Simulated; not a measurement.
The system is HfTaCN.

```
CELL_PARAMETERS angstrom
1.59696 0.92200 5.23866
-1.59696 0.92200 5.23866
0.00000 -1.84401 5.23866
ATOMIC_POSITIONS crystal
Ta 0.25366 0.25366 0.25366
Hf 0.74708 0.74708 0.74708
N 0.50174 0.50174 0.50174
C 0.99753 0.99753 0.99753
```

The cell comes from a database or a generator and needn't be the stable form of this composition.

| Item | Value |
| --- | --- |
| Program | unnamed code |
| Task | single point |
| Functional | PBEsol |
| Potentials or basis | built-in PAW |
| Cutoff | 420 eV (not typed: the program's choice for these potentials) |
| k mesh | 10 × 10 × 10 |
| Occupations | fermi-dirac, width 0.05 eV |
| Spin | no spin polarisation |

On this cell: pressure -8.1 GPa; largest force 0.156 eV/Å; band gap on the k mesh none (metal or under the smearing width).

The same run follows on a disturbed copy (atoms moved at random, drawn with an rms of 0.05 Å):

```
CELL_PARAMETERS angstrom
1.59696 0.92200 5.23866
-1.59696 0.92200 5.23866
0.00000 -1.84401 5.23866
ATOMIC_POSITIONS crystal
Ta 0.24753 0.26063 0.24985
Hf 0.75414 0.74387 0.74482
N 0.49578 0.48989 0.51518
C 0.98362 0.01026 0.99764
```

Task: What does the disturbed cell give?

Result: The energy (extrapolated to zero smearing) moves by +8.2 meV/atom; pressure -8.1 GPa; largest force 0.688 eV/Å; band gap on the k mesh none (metal or under the smearing width).

Forces on the atoms (eV/Å):
```
Ta  -0.116 -0.246  0.027
Hf  -0.410 -0.232 -0.255
N   -0.155  0.429  0.317
C    0.681  0.049 -0.089
```

Stress tensor (GPa, compression positive):
```
-7.97 -0.34 -0.67
-0.34 -8.38  0.11
-0.67  0.11 -7.88
```

Caveats: the PAW data sets come from PBE, with cores solved anew for the run's functional, which leaves a small shift of forces and pressure.

Time and hardware: of two timed runs behind this (PBEsol single point; inputs of 4 atoms), the shorter took 15 s of wall time and the longer 61 s, on one thread of Intel Xeon at 2.3 GHz. Launch command: `dft run input.yaml --threads 1 --pin off --max-ram 3584MiB --backend cpu --events-out ev --progress --plain --runs-dir out`. The hosts were shared, so the times are rough. The program was a development build.
